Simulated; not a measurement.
# LaGdBr2O2 (P4mm): a vacancy on La, part 2 of 4

What happens around a vacancy on La in LaGdBr2O2 (P4mm)? The defect sits in a supercell of 24 host atoms, whose cell is held.

DFT PBEsol+U (U_eff = 3 eV on Gd 4f), scalar-relativistic, plane waves, PAW. Earlier steps stand in the parts before.

## (3) The perfect crystal in the supercell of 24 atoms

Input file input.yaml:

```yaml
crystal:
  lattice:
    - [0.0, -7.9627013021, 0.0]
    - [-7.9627013021, 0.0, 0.0]
    - [3.9813506511, 3.9813506511, -7.7368645045]
  atoms:
    - { symbol: Br, position: [0.927204621, 0.927204621, 0.354409242] }
    - { symbol: Br, position: [0.427204621, 0.927204621, 0.354409242] }
    - { symbol: Br, position: [0.927204621, 0.427204621, 0.354409242] }
    - { symbol: Br, position: [0.427204621, 0.427204621, 0.354409242] }
    - { symbol: Br, position: [0.3246338869, 0.3246338869, 0.6492677738] }
    - { symbol: Br, position: [0.8246338869, 0.3246338869, 0.6492677738] }
    - { symbol: Br, position: [0.3246338869, 0.8246338869, 0.6492677738] }
    - { symbol: Br, position: [0.8246338869, 0.8246338869, 0.6492677738] }
    - { symbol: Gd, position: [0.1758392727, 0.1758392727, 0.8516785453], spin: 7.51 }
    - { symbol: Gd, position: [0.6758392727, 0.1758392727, 0.8516785453], spin: 7.51 }
    - { symbol: Gd, position: [0.1758392727, 0.6758392727, 0.8516785453], spin: 7.51 }
    - { symbol: Gd, position: [0.6758392727, 0.6758392727, 0.8516785453], spin: 7.51 }
    - { symbol: La, position: [0.5780959288, 0.5780959288, 0.1561918575] }
    - { symbol: La, position: [0.0780959288, 0.5780959288, 0.1561918575] }
    - { symbol: La, position: [0.5780959288, 0.0780959288, 0.1561918575] }
    - { symbol: La, position: [0.0780959288, 0.0780959288, 0.1561918575] }
    - { symbol: O, position: [0.9971128953, 0.2471128953, 0.9942257907] }
    - { symbol: O, position: [0.4971128953, 0.2471128953, 0.9942257907] }
    - { symbol: O, position: [0.9971128953, 0.7471128953, 0.9942257907] }
    - { symbol: O, position: [0.4971128953, 0.7471128953, 0.9942257907] }
    - { symbol: O, position: [0.2471128953, 0.4971128953, 0.9942257907] }
    - { symbol: O, position: [0.7471128953, 0.4971128953, 0.9942257907] }
    - { symbol: O, position: [0.2471128953, 0.9971128953, 0.9942257907] }
    - { symbol: O, position: [0.7471128953, 0.9971128953, 0.9942257907] }
basis:
  ecutwfc: 420
  xc_grid: 2
kpoints:
  mp_grid: { grid: [2, 2, 2], shift: [0.0, 0.0, 0.0] }
hamiltonian:
  xc: pbesol
  hubbard: { sites: [{ species: Gd, l: f, u_eff: 3.0 }] }
scf:
  occupations: { method: gaussian, width: 0.02 }
  lower_state_search: "off"
output:
  forces: true
  stress: true
  eigenvalues: true
  populations: true
  hubbard: { sites: [{ species: Gd, l: f }] }
magnetization:
  spin_polarized: true
```

Command:

```bash
$ dft run input.yaml --threads 8 --pin off --max-ram 14336MiB --backend cpu --events-out ev --progress --plain --runs-dir out
```

Output:

```text
Warning: RAYON_NUM_THREADS=8 ignored (pool sized by the plan → 8); use --threads N
Br: projections on atomic orbitals take those of the free atom [Ar 3d10] 4s2 4p5, of charge +0.00 (hamiltonian.pseudopotentials.projection_atoms); the dataset's partial waves leave at most 2.8e-6 of an orbital's norm unspanned inside its sphere
Gd: projections on atomic orbitals take those of the free atom [Kr 4d10] 4f7 5s2 5p6 5d1 6s2, of charge +0.00 (hamiltonian.pseudopotentials.projection_atoms); the dataset's partial waves leave at most 2.5e-4 of an orbital's norm unspanned inside its sphere
La: projections on atomic orbitals take those of the free atom [Kr 4d10] 4f0 5s2 5p6 5d1 6s2, of charge +0.00 (hamiltonian.pseudopotentials.projection_atoms); the dataset's partial waves leave at most 1.9e-5 of an orbital's norm unspanned inside its sphere
O: projections on atomic orbitals take those of the free atom [He] 2s2 2p4, of charge +0.00 (hamiltonian.pseudopotentials.projection_atoms); the dataset's partial waves leave at most 1.9e-8 of an orbital's norm unspanned inside its sphere
Engine: dft, x86_64-unknown-linux-gnu
Pseudopotentials: kind: paw
Pseudopotential: Br, paw, valence charge 7, recommended cutoff 420 eV (normal), Br.paw
Pseudopotential: Gd, paw, valence charge 18, recommended cutoff 420 eV (normal), Gd.paw
Pseudopotential: La, paw, valence charge 11, recommended cutoff 420 eV (normal), La.paw
Pseudopotential: O, paw, valence charge 6, recommended cutoff 420 eV (normal), O.paw
Functional definition: PBEsol
  exchange = pbesol_x
  correlation = pbesol_c
Crystal: 24 atoms, lattice volume = 490.553 Å³
Basis set: ecut = 420 eV, 9565 PW (Γ), exchange–correlation on 108×108×128 points (8 copies of the dense FFT grid, shifted against one another)
Bands: 151, of which v1, the nominal top of the filled ones, is band 110 counted from 1 (109 counted from 0)
Symmetry: 32 space group operations
Space group: P4mm (ITA 99), of the structure as read, at distance tolerance 7.9e-5 Å
Magnetic group: BNS 99.163 (UNI 823), of the structure as read, at distance tolerance 7.9e-5 Å
k-points: 4 of 8
Non-local potential: Br, projectors of the file, l = 0: 2, l = 1: 2, l = 2: 2
Non-local potential: Gd, projectors of the file, l = 0: 3, l = 1: 2, l = 2: 2, l = 3: 3
Non-local potential: La, projectors of the file, l = 0: 3, l = 1: 2, l = 2: 2, l = 3: 3
Non-local potential: O, projectors of the file, l = 0: 2, l = 1: 2, l = 2: 1
PAW form: soft (Blöchl's): semilocal exchange-correlation on the pseudo side does not see the compensation charge
PAW frozen core: Br, regenerated for the run's functional, and the local potential with it (the file was generated under x = pbe(κ = 0.804, μ = 0.2195149727645171), c = pbe(β = 0.06672455060314922))
PAW frozen core: Gd, regenerated for the run's functional, and the local potential with it (the file was generated under x = pbe(κ = 0.804, μ = 0.2195149727645171), c = pbe(β = 0.06672455060314922))
PAW frozen core: La, regenerated for the run's functional, and the local potential with it (the file was generated under x = pbe(κ = 0.804, μ = 0.2195149727645171), c = pbe(β = 0.06672455060314922))
PAW frozen core: O, regenerated for the run's functional, and the local potential with it (the file was generated under x = pbe(κ = 0.804, μ = 0.2195149727645171), c = pbe(β = 0.06672455060314922))
PAW one-centre angular grid: Br, 110 points (default); XC on 64 Gauss nodes
PAW one-centre angular grid: Gd, 590 points (default); XC on 64 Gauss nodes
PAW one-centre angular grid: La, 590 points (default); XC on 64 Gauss nodes
PAW one-centre angular grid: O, 110 points (default); XC on 64 Gauss nodes
Initial density: superposition of atomic densities (chi_scale 0.1, normalization cell, long waves kept (reshape's long-wave potential 0.04 eV rms))
Starting moments: Σ|m| = 30.04 μB on 4 of 24 sites
Initial wavefunctions: pseudopotential atomic-orbital guess
Functional: x = pbesol(κ = 0.804, μ = 0.12345679012345678), c = pbesol(β = 0.046)
SCF iter   1: F=—  HF=-87997.466514 eV  |F-HF|=—  |Δ(HF+E_count)|=         —  Δρ=3.56e-1 (↑1.42e-1 ↓3.56e-1)  dr2=1.81e3  dr2_m=6.99e1  M=4.685 μB ∫|m|=7.135 μB  β_m=0.30  ethr=3.10e-3  ⟨swp⟩=7.2  Hψ=4918  notcnv=0
preconditioner: auto → Kerker (q_TF=auto, 2.387 Å⁻¹)  [metal: Δε(μ)=0.001 eV  Ē_g=10.292 eV  σ=0.020 eV  W_gap=0.03  n_scr=112 (ndim 8)  ℏωp=23.9 eV  f_vac=0.000  D(μ)=102.86/eV (n_scr^D=1926)]
spin=Collinear: Kerker preconditioning applied to the charge; magnetization (m = ρ↑ − ρ↓) channel mixes plain (no charge-response kernel on spin).
SCF iter   2: F=—  HF=-88351.913306 eV  |F-HF|=—  |Δ(HF+E_count)|=    3.54e2  Δρ=5.11e-1 (↑5.11e-1 ↓3.07e-1)  dr2=4.55e3  dr2_m=7.04e1  M=0.452 μB ∫|m|=1.492 μB  β_m=0.30  ethr=3.10e-3  ⟨swp⟩=6.6  Hψ=4091  notcnv=0  defer=178
SCF iter   3: F=—  HF=-87989.128093 eV  |F-HF|=—  |Δ(HF+E_count)|=    3.63e2  Δρ=2.26e-1 (↑1.35e-1 ↓2.26e-1)  dr2=4.78e1  dr2_m=1.43e2  M=28.000 μB ∫|m|=28.460 μB  β_m=1.00  ethr=3.10e-3  ⟨swp⟩=10.2  Hψ=5037  notcnv=0  defer=148
SCF iter   4: F=—  HF=-87948.959607 eV  |F-HF|=—  |Δ(HF+E_count)|=    4.02e1  Δρ=5.14e-2 (↑2.01e-2 ↓5.14e-2)  dr2=1.94e1  dr2_m=2.01e0  M=28.000 μB ∫|m|=28.686 μB  β_m=1.00  ethr=3.10e-3  ⟨swp⟩=6.0  Hψ=3306  notcnv=0  defer=170
SCF iter   5: F=—  HF=-87963.926965 eV  |F-HF|=—  |Δ(HF+E_count)|=    1.50e1  Δρ=1.10e-2 (↑1.08e-2 ↓1.10e-2)  dr2=4.45e0  dr2_m=9.77e-2  M=28.000 μB ∫|m|=28.151 μB  β_m=0.30  ethr=3.10e-3  ⟨swp⟩=5.1  Hψ=3434  notcnv=0  defer=158
Mixer restart at iter 5: flushing history
spin-set hold released at iteration 5 (site moments contracting): the magnetisation degrees of freedom join the quasi-Newton model from the next iteration; the mixer history was flushed
SCF iter   6: F=—  HF=-87975.767235 eV  |F-HF|=—  |Δ(HF+E_count)|=    1.18e1  Δρ=7.98e-3 (↑5.36e-3 ↓7.98e-3)  dr2=3.25e0  dr2_m=3.74e-2  M=28.000 μB ∫|m|=28.312 μB  β_m=0.62  ethr=2.02e-3  ⟨swp⟩=3.8  Hψ=2500  notcnv=0  defer=161
SCF iter   7: F=—  HF=-87986.949573 eV  |F-HF|=—  |Δ(HF+E_count)|=    1.12e1  Δρ=9.59e-3 (↑7.53e-3 ↓9.59e-3)  dr2=1.89e0  dr2_m=8.62e-3  M=28.000 μB ∫|m|=28.211 μB  β_m=0.53  ethr=1.48e-3  ⟨swp⟩=4.1  Hψ=2599  notcnv=0  defer=161
SCF iter   8: F=—  HF=-87986.249611 eV  |F-HF|=—  |Δ(HF+E_count)|=   7.00e-1  Δρ=2.83e-3 (↑2.46e-3 ↓2.83e-3)  dr2=8.09e-1  dr2_m=1.08e-2  M=28.000 μB ∫|m|=28.270 μB  β_m=0.76  ethr=8.58e-4  ⟨swp⟩=5.4  Hψ=2564  notcnv=0  defer=173
SCF iter   9: F=—  HF=-87986.135779 eV  |F-HF|=—  |Δ(HF+E_count)|=   1.14e-1  Δρ=1.50e-3 (↑1.44e-3 ↓1.50e-3)  dr2=3.70e-1  dr2_m=1.84e-4  M=28.000 μB ∫|m|=28.266 μB  β_m=0.88  ethr=3.68e-4  ⟨swp⟩=4.0  Hψ=1970  notcnv=0  defer=173
SCF iter  10: F=—  HF=-87986.046926 eV  |F-HF|=—  |Δ(HF+E_count)|=   8.89e-2  Δρ=1.52e-3 (↑1.52e-3 ↓1.29e-3)  dr2=4.79e-2  dr2_m=2.60e-3  M=28.000 μB ∫|m|=28.254 μB  β_m=0.80  ethr=1.68e-4  ⟨swp⟩=5.6  Hψ=2148  notcnv=0  defer=174
preconditioner: auto → Resta (q_TF=auto, 2.387 Å⁻¹)  ε∞=4.9  [insulator: Δε(μ)=3.659 eV  Ē_g=12.089 eV  σ=0.020 eV  W_gap=1.00  n_scr=112 (ndim 8)  ℏωp=23.9 eV  f_vac=0.000  D(μ)=0.00/eV (n_scr^D=0)  ε∞_Penn≈4.9]
spin=Collinear: Resta preconditioning applied to the charge; magnetization (m = ρ↑ − ρ↓) channel mixes plain (no charge-response kernel on spin).
SCF iter  11: F=—  HF=-87986.036618 eV  |F-HF|=—  |Δ(HF+E_count)|=   1.03e-2  Δρ=8.06e-4 (↑7.71e-4 ↓8.06e-4)  dr2=8.15e-3  dr2_m=5.95e-4  M=28.000 μB ∫|m|=28.264 μB  β_m=0.80  ethr=2.18e-5  ⟨swp⟩=4.5  Hψ=3032  notcnv=0  defer=174
SCF iter  12: F=—  HF=-87986.035897 eV  |F-HF|=—  |Δ(HF+E_count)|=   7.21e-4  Δρ=1.45e-4 (↑9.12e-5 ↓1.45e-4)  dr2=2.62e-4  dr2_m=1.42e-5  M=28.000 μB ∫|m|=28.269 μB  β_m=0.90  ethr=3.70e-6  ⟨swp⟩=2.1  Hψ=1993  notcnv=0  defer=174
SCF iter  13: F=—  HF=-87986.035929 eV  |F-HF|=—  |Δ(HF+E_count)|=   3.27e-5  Δρ=2.90e-5 (↑2.77e-5 ↓2.90e-5)  dr2=1.88e-5  dr2_m=8.89e-7  M=28.000 μB ∫|m|=28.270 μB  β_m=0.95  ethr=1.19e-7  ⟨swp⟩=2.0  Hψ=1746  notcnv=0  defer=174
SCF iter  14: F=—  HF=-87986.036475 eV  |F-HF|=—  |Δ(HF+E_count)|=   5.45e-4  Δρ=8.80e-6 (↑8.80e-6 ↓8.00e-6)  dr2=1.40e-6  dr2_m=7.31e-8  M=28.000 μB ∫|m|=28.270 μB  β_m=0.97  ethr=8.54e-9  ⟨swp⟩=2.0  Hψ=1900  notcnv=0  defer=174
SCF iter  15: F=—  HF=-87986.036475 eV  |F-HF|=—  |Δ(HF+E_count)|=   2.59e-8  Δρ=1.99e-6 (↑1.99e-6 ↓1.93e-6)  dr2=1.30e-7  dr2_m=2.58e-10  M=28.000 μB ∫|m|=28.270 μB  β_m=0.99  ethr=6.38e-10  ⟨swp⟩=2.0  Hψ=1914  notcnv=0  defer=174
SCF iter  16: F=-87986.036475 eV  HF=-87986.036475 eV  |F-HF|=1.02e-10  |Δ(HF+E_count)|=   2.01e-8  Δρ=4.03e-7 (↑4.03e-7 ↓4.02e-7)  dr2=3.10e-9  dr2_m=3.69e-11  M=28.000 μB ∫|m|=28.270 μB  ethr=4.55e-11  ⟨swp⟩=18.1  Hψ=8116  notcnv=0
SCF 1 converged in 16 iterations: F = -87986.036475 eV  dr2 = 3.10e-9
SCF converged after 16 iterations
Magnetization: 28.0000 μB (124.0000 up, 96.0000 down)
Absolute magnetization: 28.2724 μB (∫|ρ↑−ρ↓|, with the PAW one-centre terms)
Spin contamination: 0.0314 ħ² per cell (⟨S²⟩ above its minimum at these occupations)
Per-site moments (μB) at R_I (Å): [(-0.00030494250393694837, 1.322411394786525), (-0.0003049425039375767, 1.3224113947865253), (-0.00030494250393755704, 1.3224113947865253), (-0.0003049425039372805, 1.3224113947865253), (-0.008407705571837187, 1.32886539878515), (-0.008407705571837426, 1.32886539878515), (-0.00840770557183724, 1.32886539878515), (-0.008407705571837468, 1.3288653987851495), (6.824886751456434, 0.9387531836644863), (6.824886751456435, 0.9387531836644863), (6.824886751456434, 0.9387531836644863), (6.824886751456435, 0.9387531836644863), (0.0007387240678447864, 0.9703023920765391), (0.0007387240678450281, 0.970302392076539), (0.0007387240678449317, 0.970302392076539), (0.0007387240678449483, 0.970302392076539), (-0.007393405850111656, 0.9387531836644863), (-0.007393405850112155, 0.9387531836644863), (-0.007393405850111565, 0.9387531836644863), (-0.007393405850112014, 0.9387531836644863), (-0.007393405850112029, 0.9387531836644863), (-0.007393405850111792, 0.9387531836644863), (-0.0073934058501116465, 0.9387531836644863), (-0.007393405850111582, 0.9387531836644863)]
Free energy (F): -87986.036475 eV
Harris-Foulkes:  -87986.036475 eV  (|F-HF|=1.02e-10)
Internal energy: -87986.036475 eV  (E = F + TS)
E sigma→0 (E₀):  -87986.036475 eV
Fermi energy:    9.791405 eV
--- Per-component energies (eV) ---
  E_band       = -360.010081
  E_kinetic    = 4865.879420
  E_local      = -19834.419514  (includes V_loc(G=0)·N_el)
  E_nonlocal   = 2507.079515
  E_hartree    = 8202.089287
  E_xc         = -4171.347516
  E_vxc        = -3198.680784  (∫ρ·V_xc dr)
  E_hubbard    = 0.468870  (on-site DFT+U / exact-exchange correction)
  E_vhub       = -41.467609  (the Hubbard potential's part of the band-sum identity)
  E_paw        = -65545.002511  (= ΣΔE_a)
  E_vpaw       = -1062.598640  (= ΣTr[D̂ρ^β])
  E_aug_tail   = 0.019430  (compensation charges beyond the density's cutoff)
  E_ewald      = -14015.146642
  E_core_change = 4.343187  (= ΣΔE_core)
  E_smearing   = -0.000000  (= −TS)
  E_closure    = 0.000000  (closes the sum)
  Σ components = -87986.036475   (vs F -87986.036475, Δ=0.00e0)
--- Forces (eV/Å), atoms counted from 1 ---
  atom   1  Br     0.00000000     0.00000000    -0.00178708
  atom   2  Br     0.00000000     0.00000000    -0.00178708
  atom   3  Br     0.00000000     0.00000000    -0.00178708
  atom   4  Br     0.00000000     0.00000000    -0.00178708
  atom   5  Br    -0.00000000    -0.00000000     0.00101796
  atom   6  Br    -0.00000000    -0.00000000     0.00101796
  atom   7  Br    -0.00000000    -0.00000000     0.00101796
  atom   8  Br    -0.00000000    -0.00000000     0.00101796
  atom   9  Gd     0.00000000     0.00000000    -0.00073006
  atom  10  Gd     0.00000000     0.00000000    -0.00073006
  atom  11  Gd     0.00000000     0.00000000    -0.00073006
  atom  12  Gd     0.00000000     0.00000000    -0.00073006
  atom  13  La    -0.00000000    -0.00000000     0.00221227
  atom  14  La    -0.00000000    -0.00000000     0.00221227
  atom  15  La    -0.00000000    -0.00000000     0.00221227
  atom  16  La    -0.00000000    -0.00000000     0.00221227
  atom  17  O      0.00000000     0.00000000    -0.00036029
  atom  18  O      0.00000000     0.00000000    -0.00036029
  atom  19  O      0.00000000     0.00000000    -0.00036029
  atom  20  O      0.00000000     0.00000000    -0.00036029
  atom  21  O      0.00000000     0.00000000    -0.00036029
  atom  22  O      0.00000000     0.00000000    -0.00036029
  atom  23  O      0.00000000     0.00000000    -0.00036029
  atom  24  O      0.00000000     0.00000000    -0.00036029
  max |Σ_I F_I| component: 2.99e-5 eV/Å
--- Stress (GPa, compression-positive) ---
        0.034535       0.000000       0.000000
        0.000000       0.034535       0.000000
        0.000000       0.000000      -0.058744
  P = ⅓ Tr σ = 0.0034 GPa (0.034 kbar)
--- Band table (eV; the first three rows and the last of 8) ---
  k-point 0 ↑: bands = ["-35.0319", "-35.0233", "-35.0233", "-35.0148", "-22.0180", "-21.9553", "-21.9553", "-21.8934", "-12.9726", "-12.9726", "-12.9715", "-12.9715", "-12.8373", "-12.7255", "-12.7255", "-12.5591", "-12.4029", "-12.4029", "-12.3818", "-12.3818", "-9.0263", "-9.0263", "-8.6854", "-8.6169", "-8.6169", "-8.0068", "-7.9811", "-7.9811", "-6.0031", "-5.9379", "-5.8326", "-5.8326", "-5.7481", "-5.7481", "-5.6790", "-5.6790", "-5.3341", "-5.3178", "-5.3178", "-5.1674", "-5.0981", "-4.9944", "-4.9944", "-4.5452", "-4.5452", "-4.2656", "-4.2200", "-4.2200", "3.7100", "3.7212", "3.7212", "3.7349", "3.7645", "3.7645", "3.7871", "3.8066", "3.8066", "3.8146", "3.8160", "3.8160", "3.8217", "3.8217", "3.8406", "3.8406", "3.8422", "3.8422", "3.8514", "3.8514", "3.8780", "3.8780", "3.8937", "3.9141", "3.9328", "3.9328", "3.9347", "3.9347", "4.5632", "4.5877", "4.9033", "4.9033", "5.1003", "5.1003", "5.1093", "5.1093", "5.2102", "5.2102", "5.2614", "5.2767", "5.3897", "5.3897", "5.5504", "5.5504", "5.6234", "5.6234", "5.6440", "5.7499", "5.7499", "6.3138", "6.3138", "6.5104", "6.5104", "6.5441", "6.5441", "6.6044", "6.7896", "6.7896", "6.8554", "6.8949", "6.8949", "6.9405", "7.0407", "7.0407", "7.0937", "7.1310", "7.1310", "7.3710", "7.3710", "7.4167", "7.4167", "7.6128", "7.6128", "7.9072", "7.9448", "7.9448", "11.7030", "11.9819", "12.2956", "12.4654", "12.4654", "12.4719", "12.4719", "12.5893", "12.7925", "12.8197", "12.8197", "12.8569", "12.8569", "12.8724", "12.8724", "12.9124", "12.9124", "12.9135", "12.9135", "12.9174", "12.9174", "12.9838", "13.0039", "13.0039", "13.0862", "13.0862", "13.0894"]
[... 3 lines left out ...]
Occupation matrices written to <dir>
--- Löwdin populations: 24 sites ---
  site symbol       q [e]    m [muB]
     0     Br      7.1556    -0.0005
     1     Br      7.1556    -0.0005
     2     Br      7.1556    -0.0005
     3     Br      7.1556    -0.0005
     4     Br      7.2404    -0.0076
     5     Br      7.2404    -0.0076
     6     Br      7.2404    -0.0076
     7     Br      7.2404    -0.0076
     8     Gd     17.1227     7.0082
     9     Gd     17.1227     7.0082
    10     Gd     17.1227     7.0082
    11     Gd     17.1227     7.0082
    12     La     10.3304     0.0018
    13     La     10.3304     0.0018
    14     La     10.3304     0.0018
    15     La     10.3304     0.0018
    16      O      6.5155    -0.0025
    17      O      6.5155    -0.0025
    18      O      6.5155    -0.0025
    19      O      6.5155    -0.0025
    20      O      6.5155    -0.0025
    21      O      6.5155    -0.0025
    22      O      6.5155    -0.0025
    23      O      6.5155    -0.0025
  spilling = 0.002182 (of n_electrons = 220.000000)
--- Occupation matrices: 4 shells (run DFT+U table (all-electron-ortho-atomic); ε = 1.47e-4) ---
  Gd8 f_4F: site group C4v (4mm)
  Gd8 f_4F up     Tr n = 6.9943  λ = 0.998 0.999 0.999 0.999 1.000 1.000 1.000  [z(x2-y2) 1.00 B1(1.00) | z3 1.00 A1(1.00) | 2× x(x2-3y2) 0.47 E(1.00) | 3× xyz 0.33 E(0.67)]
  Gd8 f_4F dn     Tr n = 0.0733  λ = 0.005 0.005 0.009 0.010 0.013 0.013 0.018  [2× xz2 0.46 E(1.00) | z3 1.00 A1(1.00) | xyz 1.00 B2(1.00) | 2× x(x2-3y2) 0.46 E(1.00) | z(x2-y2) 1.00 B1(1.00)]
  Gd9 f_4F: site group C4v (4mm)
  Gd9 f_4F up     Tr n = 6.9943  λ = 0.998 0.999 0.999 0.999 1.000 1.000 1.000  [z(x2-y2) 1.00 B1(1.00) | z3 1.00 A1(1.00) | 2× x(x2-3y2) 0.47 E(1.00) | 3× xyz 0.33 E(0.67)]
  Gd9 f_4F dn     Tr n = 0.0733  λ = 0.005 0.005 0.009 0.010 0.013 0.013 0.018  [2× xz2 0.46 E(1.00) | z3 1.00 A1(1.00) | xyz 1.00 B2(1.00) | 2× x(x2-3y2) 0.46 E(1.00) | z(x2-y2) 1.00 B1(1.00)]
  Gd10 f_4F: site group C4v (4mm)
  Gd10 f_4F up     Tr n = 6.9943  λ = 0.998 0.999 0.999 0.999 1.000 1.000 1.000  [z(x2-y2) 1.00 B1(1.00) | z3 1.00 A1(1.00) | 2× x(x2-3y2) 0.47 E(1.00) | 3× xyz 0.33 E(0.67)]
  Gd10 f_4F dn     Tr n = 0.0733  λ = 0.005 0.005 0.009 0.010 0.013 0.013 0.018  [2× xz2 0.46 E(1.00) | z3 1.00 A1(1.00) | xyz 1.00 B2(1.00) | 2× x(x2-3y2) 0.46 E(1.00) | z(x2-y2) 1.00 B1(1.00)]
  Gd11 f_4F: site group C4v (4mm)
  Gd11 f_4F up     Tr n = 6.9943  λ = 0.998 0.999 0.999 0.999 1.000 1.000 1.000  [z(x2-y2) 1.00 B1(1.00) | z3 1.00 A1(1.00) | 2× x(x2-3y2) 0.47 E(1.00) | 3× xyz 0.33 E(0.67)]
  Gd11 f_4F dn     Tr n = 0.0733  λ = 0.005 0.005 0.009 0.010 0.013 0.013 0.018  [2× xz2 0.46 E(1.00) | z3 1.00 A1(1.00) | xyz 1.00 B2(1.00) | 2× x(x2-3y2) 0.46 E(1.00) | z(x2-y2) 1.00 B1(1.00)]
  Tr n, λ and their labels are of the run-group-symmetrised matrices; stabiliser: 32 of 64 elements of G0×{1,Θ} (closed), max defect 5.7e-15 at τ = 3.1e-5
```

Run time: 19 s. Hardware: 8 threads of Intel Xeon Platinum 8175M at 2.50GHz (Skylake/Cascade Lake), shared host; peak memory 2.7 GiB.

In short: volume 20.440 Å³/atom, pressure 0.00 GPa, gap on the mesh 3.69 eV, spin moments in the atoms' spheres Gd 6.82 μB.

(Part 2 of 4 ends here.)
